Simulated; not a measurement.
# CdPbS2 (R-3m) in the unnamed code: settings compared

One crystal, CdPbS2, is run at these levels: HSE06, PBE0; tasks: band structure.

Program: the unnamed code. These are calculated values, not measurements. Logs are shortened: lines on timing, memory, paths and dates and some standing lists are left out, and cuts for length are marked.

## 1. The structure

It takes space group R-3m (No. 166, trigonal). Conventional cell: a = 4.079 Å, b = 4.079 Å, c = 19.868 Å, α = 90.00°, β = 90.00°, γ = 120.00°. Pb (site symmetry -3m) is surrounded by 6 S at 2.98 Å. Around Cd (site symmetry -3m) lie 6 S at 2.78 Å. S (site symmetry 3m) is surrounded by 3 Cd at 2.78 Å and 3 Pb at 2.98 Å.

The cell comes from a database or a generator and needn't be the stable form of this composition.

## 2. Band structure, HSE06

input

```
crystal:
  lattice:
    - [2.039287189, 1.1773830075, 6.6225889442]
    - [-2.039287189, 1.1773830075, 6.6225889442]
    - [0.0, -2.3547660151, 6.6225889442]
  atoms:
    - { symbol: Pb, position: [0.5, 0.5, 0.5] }
    - { symbol: Cd, position: [0.0, 0.0, 0.0] }
    - { symbol: S, position: [0.258722, 0.258722, 0.258722] }
    - { symbol: S, position: [0.741278, 0.741278, 0.741278] }
hamiltonian:
  xc: hse06
  pseudopotentials: { kind: paw }
kpoints:
  mp_grid: { grid: [6, 6, 6] }
  band_path:
    path:
      - [[0.0, 0.0, 0.0], [0.5, 0.0, 0.0], [0.5, 0.1877378375, -0.1877378375]]
      - [[0.8122621625, 0.5, 0.1877378375], [0.5, 0.5, 0.5], [0.0, 0.0, 0.0], [0.3438689188, 0.0, -0.3438689188]]
      - [[0.6561310812, 0.3438689188, 0.0], [0.5, 0.5, 0.0], [0.6561310812, 0.6561310812, 0.1877378375], [0.5, 0.5, 0.5]]
      - [[0.5, 0.0, 0.0], [0.8122621625, 0.3438689188, 0.3438689188]]
    npoints: 4
scf:
  occupations: { method: fermi_dirac, width: 0.05 }
  n_extra_bands: 10
output:
  forces: true
  stress: true
  eigenvalues: true
  fatbands: false
```

Potentials or basis: unnamed-code PAW.

What it wrote:

```text
Warning: output.stress: scf.convergence.dr2_threshold = 1e-7 eV (the SCF's general default) is looser than the 4e-10 eV advised for a printed stress (1e-10 eV for each atom of the cell: 4). What an SCF threshold leaves in a stress goes as its square root, and in the free energy as the threshold itself, and one threshold admits the most on a small cell: of the crystals measured, under no hybrid functional and no lock of the moments, on runs that ended without the residual-converged pass, on stresses that held no estimate of that error, the worst erred by over 100 MPa in a component at 1e-7 eV an atom and by under 5 at 1e-10. Set scf.convergence.dr2_threshold to 4e-10 eV or tighter. The threshold is an SCF's pass mark: one that does not reach it within its budget of iterations ends unconverged, or closes short of it on a stop that the run arms, and scf.convergence.dr2_threshold's page says what that costs each kind of run
Warning: output.stress: scf.exx.energy_threshold = 1e-6 eV is looser than the 4e-8 eV advised for a stress under a hybrid functional (1e-8 eV for each atom of the cell: 4). Every SCF of the exchange loop can meet its threshold on dr2 while the loop round them stops early: no threshold on dr2 bounds what that leaves in the stress. Set scf.exx.energy_threshold to 4e-8 eV or tighter. The threshold is the loop's pass mark: a loop that does not reach it within its budget of cycles ends unconverged, and scf.exx.energy_threshold's page has the law
basis.fft_grid_basis auto: the FFT boxes are laid along the combinations [[1, 0, -1], [0, 1, -1], [0, 0, 1]] of the cell's own vectors, 4.079, 4.079 and 7.029 Å long. The dense box has 30×30×48 points. Along the cell's own vectors, as sized, it would have 48×48×48, 2.56 times as many. Of the 12 symmetry operations that the crystal satisfies within crystal.symmetry.tolerance (time reversal apart; of a slab, those that keep its plane) the dense box along the cell's own vectors carries 12, and the one as laid loses 8 of those. basis.fft_grid_basis: typed keeps the cell's own vectors: state it where this run's energies or levels are differenced outside the engine with another run's, or held beside a run that keeps those vectors.
scf.n_extra_bands = 10 over 23 filled bands (N_el = 46.0): the run solves 33 bands
GPUs: using 1 of 1 available (devices: 1).
Engine: dft, x86_64-unknown-linux-gnu
Pseudopotentials: kind: paw
Pseudopotential: Pb, paw, valence charge 14, recommended cutoff 420 eV (normal), Pb.paw
Pseudopotential: Cd, paw, valence charge 20, recommended cutoff 420 eV (normal), Cd.paw
Pseudopotential: S, paw, valence charge 6, recommended cutoff 420 eV (normal), S.paw
Functional definition: HSE06
  parameter a = 0.25
  parameter omega = 0.11/bohr
  exchange = pbe_x - a*pbe_x_sr(omega) + a*exact_x_sr(omega)
  correlation = pbe_c
device memory: the entry about to start is reckoned to put 1.2 GiB on a device that reports 63.0 GiB free (of which the cap on the GPU budget leaves the run 18.0 GiB)
GPU FFT provider: cuFFT
GPU libraries: cuBLAS 13.8.2, cuFFT 12.4.0, cuSOLVER 12.3.4
Crystal: 4 atoms, lattice volume = 95.406 Å³
Basis set: ecut = 420 eV, 1865 PW (Γ), FFT grids on a1−a3, a2−a3, a3, exchange–correlation on 60×60×96 points (8 copies of the dense FFT grid, shifted against one another)
Bands: 33, of which v1, the nominal top of the filled ones, is band 23 counted from 1 (22 counted from 0)
Symmetry: 12 space group operations
Space group: R-3m (ITA 166), of the structure as read, at distance tolerance 4.6e-5 Å
k-points: 32 of 216
Non-local potential: Pb, projectors of the file, l = 0: 2, l = 1: 2, l = 2: 2, l = 3: 2
Non-local potential: Cd, projectors of the file, l = 0: 3, l = 1: 2, l = 2: 2, l = 3: 1
Non-local potential: S, projectors of the file, l = 0: 2, l = 1: 2, l = 2: 2
PAW form: soft (Blöchl's): semilocal exchange-correlation on the pseudo side does not see the compensation charge
PAW frozen core: Pb, regenerated for the run's functional, and the local potential with it (the file was generated under x = pbe(κ = 0.804, μ = 0.2195149727645171), c = pbe(β = 0.06672455060314922))
PAW frozen core: Cd, regenerated for the run's functional, and the local potential with it (the file was generated under x = pbe(κ = 0.804, μ = 0.2195149727645171), c = pbe(β = 0.06672455060314922))
PAW frozen core: S, regenerated for the run's functional, and the local potential with it (the file was generated under x = pbe(κ = 0.804, μ = 0.2195149727645171), c = pbe(β = 0.06672455060314922))
PAW one-centre angular grid: Pb, 590 points (default); XC on 64 Gauss nodes
PAW one-centre angular grid: Cd, 590 points (default); XC on 64 Gauss nodes
PAW one-centre angular grid: S, 110 points (default); XC on 64 Gauss nodes
Initial density: superposition of atomic densities (neutral atoms: chi_scale 0, normalization atom), corrected by the library's trained network
Initial wavefunctions: pseudopotential atomic-orbital guess
GPU buffer pool allocated for 43200 grid points (all kernels)
GPU transforms: local potential and band sums: pruned to the plane-wave sphere, on 27×27×48
Functional: x = pbe(κ = 0.804, μ = 0.2195149727645171), c = pbe(β = 0.06672455060314922), warm-up for x = pbe(κ = 0.804, μ = 0.2195149727645171) + 0.25 (exact − pbe) at short range (hse, ω = 0.20786987370883472 Å⁻¹), c = pbe(β = 0.06672455060314922); HSE06 as pw.x's `hse` composes it (authors' and Libxc's form: `xc: wpbeh`)
SCF iter   1: F=—  HF=-21967.076661 eV  |F-HF|=—  |Δ(HF+E_count)|=         —  Δρ=1.03e-3  dr2=8.48e-4  ethr=1.77e-3  ⟨swp⟩=13.9  Hψ=5432  notcnv=1
preconditioner: auto → none  [insulator: Δε(μ)=0.969 eV  Ē_g=14.885 eV  σ=0.050 eV  W_gap=1.00  n_scr=28 (ndim 8)  ℏωp=23.4 eV  f_vac=0.005  D(μ)=0.00/eV (n_scr^D=0)]
[... 34 lines left out ...]
SCF iter   2: F=—  HF=-21975.537343 eV  |F-HF|=—  |Δ(HF+E_count)|=   2.93e-7  Δρ=1.62e-5  dr2=1.51e-7  ethr=4.69e-9  ⟨swp⟩=4.0  Hψ=2360  notcnv=0
SCF iter   3: F=—  HF=-21975.537343 eV  |F-HF|=—  |Δ(HF+E_count)|=   2.45e-7  Δρ=5.33e-6  dr2=4.67e-8  ethr=1.98e-10  ⟨swp⟩=5.3  Hψ=2659  notcnv=0  defer=5
SCF iter   4: F=-21975.537343 eV  HF=-21975.537343 eV  |F-HF|=9.50e-10  |Δ(HF+E_count)|=   9.51e-9  Δρ=1.06e-6  dr2=1.49e-9  ethr=8.06e-11  ⟨swp⟩=3.2  Hψ=2334  notcnv=0  defer=1
SCF 3 converged in 4 iterations: F = -21975.537343 eV  dr2 = 1.49e-9
  Residual-converged pass: ⟨swp⟩=3.9  Hψ=2478  notcnv=0  max |occ|·‖R‖ = 6.3e-7 eV (tolerance 6.3e-7 eV)  dr2=1.58e-9  dr2_onsite=6.34e-11  max |Δocc| = 8.9e-16
hybrid outer 2: dexx = +3.881e-7 eV, tail = 2.77e-8 eV, Δε = 3.93e-3 eV (about 1.24e-4 eV left of the loop's levels), ΔF = 7.48e-3 eV/Å (tail 1.09e-3)
GPU FFT provider: cuFFT
GPU libraries: cuBLAS 13.8.2, cuFFT 12.4.0, cuSOLVER 12.3.4
GPU buffer pool allocated for 43200 grid points (all kernels)
GPU transforms: local potential and band sums: pruned to the plane-wave sphere, on 27×27×48
Exchange kernel: α = 0.2500, screened, ω = 0.2079 Å⁻¹, Wigner–Seitz truncation, v(0) = 1046.8182 eV·Å³, q-mesh 6×6×6, nearest image of the exchange supercell L = 24.47 Å, pair-density grid 24×24×45, without the augmentation charges, whose exchange is taken in its separable form by FFT convolution over the k-point mesh (the finest that the files' search goes to), smooth part of the exact exchange by density-matrix convolution in up to 8.94 GiB of GPU memory as planned if the GPU has room (build and FFT work areas not counted)
Frozen-core exchange: fock
SCF iter   1: F=—  HF=-21975.537343 eV  |F-HF|=—  |Δ(HF+E_count)|=         —  Δρ=1.46e-6  dr2=1.48e-9  ethr=3.01e-10  ⟨swp⟩=7.5  Hψ=2675  notcnv=0
SCF iter   2: F=-21975.537343 eV  HF=-21975.537343 eV  |F-HF|=1.09e-11  |Δ(HF+E_count)|=  2.04e-10  Δρ=5.92e-7  dr2=1.35e-10  ethr=3.19e-12  ⟨swp⟩=3.7  Hψ=2238  notcnv=0
SCF 4 converged in 2 iterations: F = -21975.537343 eV  dr2 = 1.35e-10
  Residual-converged pass: ⟨swp⟩=2.5  Hψ=1783  notcnv=0  max |occ|·‖R‖ = 1.2e-6 eV (tolerance 1.2e-6 eV)  dr2=1.34e-10  dr2_onsite=1.04e-11  max |Δocc| = 1.7e-18
hybrid outer 3: dexx = +3.640e-10 eV, tail = 3.01e-10 eV, Δε = 1.54e-4 eV (about 2.60e-5 eV left of the loop's levels), ΔF = 1.13e-5 eV/Å (tail 1.02e-4)
device memory: the entry about to start is reckoned to put 0.7 GiB on a device that reports 66.7 GiB free (of which the cap on the GPU budget leaves the run 18.0 GiB)
NSCF: frozen V_eff on 40 k-points, pencils in batches of 32, up to order 148
hybrid SCF converged: 3 outer / 12 inner (+3 warm-up), last move |dexx| = 3.64e-10 eV, tail = 3.01e-10 eV
Stability not checked: this state was not tested for a lower state beside it, because the functional holds exact exchange (a hybrid, or Hartree-Fock), whose exchange loop this test does not read (fock_operator; see scf.lower_state_search)
Free energy (F): -21975.537343 eV
Frozen-core exchange: fock
Harris-Foulkes:  -21975.537343 eV  (|F-HF|=1.09e-11)
Internal energy: -21975.537343 eV  (E = F + TS)
E sigma→0 (E₀):  -21975.537343 eV
Fermi energy:    9.131890 eV
--- Per-component energies (eV) ---
  E_band       = -614.561342
  E_kinetic    = 1003.129420
  E_local      = -5139.915862  (includes V_loc(G=0)·N_el)
  E_nonlocal   = 442.180878
  E_hartree    = 2295.966046
  E_xc         = -472.351227
  E_vxc        = -421.151156  (∫ρ·V_xc dr)
  E_exx        = -141.992309  (= α·E_x^exact, valence–valence)
  E_paw        = -15675.495586  (= ΣΔE_a)
  E_vpaw       = -806.752584  (= ΣTr[D̂ρ^β])
  E_aug_tail   = 0.000065  (compensation charges beyond the density's cutoff)
  E_ewald      = -4286.600978
  E_core_change = -0.457791  (= ΣΔE_core)
  E_smearing   = -0.000000  (= −TS)
  E_closure    = 0.000000  (closes the sum)
  Σ components = -21975.537343   (vs F -21975.537343, Δ=3.64e-12)
--- Forces (eV/Å), atoms counted from 1 ---
  atom   1  Pb     0.00000000     0.00000000     0.00000000
  atom   2  Cd     0.00000000     0.00000000     0.00000000
  atom   3  S      0.00000000     0.00000000    -0.01850525
  atom   4  S      0.00000000    -0.00000000     0.01850525
  max |Σ_I F_I| component: 2.02e-28 eV/Å
--- Stress (GPa, compression-positive) ---
       -1.684407       0.000000       0.000000
        0.000000      -1.684407      -0.000000
        0.000000      -0.000000      -1.389172
  P = ⅓ Tr σ = -1.5860 GPa (-15.860 kbar)
--- Band table (eV; the first three rows and the last of 32) ---
  k-point 0: bands = ["-98.9749", "-58.7263", "-58.7076", "-58.7076", "-10.0476", "-10.0476", "-10.0186", "-9.9958", "-9.9958", "-6.2646", "-4.9947", "-1.3250", "-1.2836", "-1.2836", "-1.0316", "-1.0316", "-0.0045", "5.7600", "6.4535", "6.5646", "6.5646", "7.0824", "7.0824", "10.7178", "12.3234", "12.3234", "12.6416", "16.7645", "16.8469", "16.8935", "16.8935", "17.3525", "17.3525"]
  k-point 1: bands = ["-98.9749", "-58.7263", "-58.7077", "-58.7076", "-10.0621", "-10.0331", "-10.0116", "-10.0059", "-9.9968", "-6.0415", "-4.9498", "-1.2894", "-1.2603", "-1.1634", "-1.0415", "-1.0240", "0.1052", "4.4742", "5.5661", "6.3981", "6.5510", "6.7550", "7.7186", "10.7948", "11.8300", "12.7675", "13.9782", "15.3006", "15.5274", "16.2567", "16.7147", "18.2154", "18.5311"]
  k-point 2: bands = ["-98.9749", "-58.7262", "-58.7078", "-58.7076", "-10.1008", "-10.0281", "-10.0162", "-9.9865", "-9.9854", "-5.5005", "-4.8681", "-1.2398", "-1.2058", "-1.0874", "-0.9788", "-0.9613", "0.2227", "3.5941", "4.0119", "6.0112", "6.2060", "6.2925", "7.4042", "10.6228", "12.0181", "13.2259", "13.7545", "14.6752", "16.1865", "16.3780", "16.5309", "18.2243", "19.7943"]
  k-point 31: bands = ["-98.9749", "-58.7263", "-58.7076", "-58.7076", "-10.0475", "-10.0475", "-10.0178", "-9.9957", "-9.9957", "-5.7678", "-5.6931", "-1.2847", "-1.2847", "-1.1575", "-1.0326", "-1.0326", "0.4314", "4.1507", "6.7439", "6.7439", "6.8439", "6.8439", "8.3570", "10.0761", "13.0063", "13.0063", "13.2742", "14.6739", "15.2782", "15.2782", "17.0078", "17.6266", "18.3062"]
```

Run time: 3.2 min. Hardware: 1 × NVIDIA H100 80GB HBM3 with 2 threads of AMD EPYC 7R13 (Zen 3), shared host; peak memory 5.1 GiB.

What came out:

| Property | Result |
| --- | --- |
| Free energy | -21975.5373 eV |
| Pressure | -1.6 GPa |
| Largest force | 0.019 eV/Å |
| Band gap on the k mesh | 1.60 eV, indirect (least direct gap 1.72 eV) |
| Band gap along the path | 1.60 eV, indirect (least direct gap 1.72 eV) |

Forces on the atoms (eV/Å):
```
Pb   0.000  0.000  0.000
Cd   0.000  0.000  0.000
S    0.000  0.000 -0.019
S    0.000  0.000  0.019
```

Levels at the corners of the path, in eV from the valence-band top:
| point | band 19 | band 20 | band 21 | band 22 | band 23 | band 24 | band 25 | band 26 | band 27 | band 28 |
| --- | --- | --- | --- | --- | --- | --- | --- | --- | --- | --- |
| Γ | -1.90 | -1.79 | -1.79 | -1.27 | -1.27 | 2.36 | 3.97 | 3.97 | 4.28 | 8.41 |
| L | -3.52 | -3.31 | -2.55 | -2.24 | -1.39 | 1.60 | 4.00 | 4.94 | 5.41 | 7.04 |
| B1 | -4.05 | -3.95 | -2.63 | -2.42 | -1.08 | 2.02 | 3.79 | 5.08 | 5.30 | 7.45 |
| B | -4.05 | -3.95 | -2.63 | -2.42 | -1.08 | 2.02 | 3.79 | 5.08 | 5.30 | 7.45 |
| Z | -1.61 | -1.61 | -1.51 | -1.51 | 0.00 | 1.72 | 4.65 | 4.65 | 4.92 | 6.32 |
| Γ | -1.90 | -1.79 | -1.79 | -1.27 | -1.27 | 2.36 | 3.97 | 3.97 | 4.28 | 8.41 |
| X | -4.47 | -3.54 | -3.03 | -2.26 | -1.00 | 2.32 | 3.49 | 5.08 | 5.28 | 7.55 |
| Q | -4.47 | -3.54 | -3.03 | -2.26 | -1.00 | 2.32 | 3.49 | 5.08 | 5.28 | 7.55 |
| F | -3.66 | -3.23 | -3.21 | -1.27 | -1.23 | 1.99 | 3.81 | 4.00 | 4.50 | 5.55 |
| P1 | -3.82 | -3.14 | -2.73 | -1.79 | -1.39 | 2.48 | 3.05 | 4.04 | 5.24 | 5.95 |
| Z | -1.61 | -1.61 | -1.51 | -1.51 | 0.00 | 1.72 | 4.65 | 4.65 | 4.92 | 6.32 |
| L | -3.52 | -3.31 | -2.55 | -2.24 | -1.39 | 1.60 | 4.00 | 4.94 | 5.41 | 7.04 |
| P | -3.82 | -3.14 | -2.73 | -1.79 | -1.39 | 2.48 | 3.05 | 4.04 | 5.24 | 5.95 |

Caveat: spin-orbit coupling is left out, which as a rule narrows the gap of such compounds by several tenths of an eV; the PAW data sets come from PBE, with cores solved anew for the run's functional, which leaves a small shift of forces and pressure; the thresholds are loose for stress.

(Continued in part 2 of 2.)
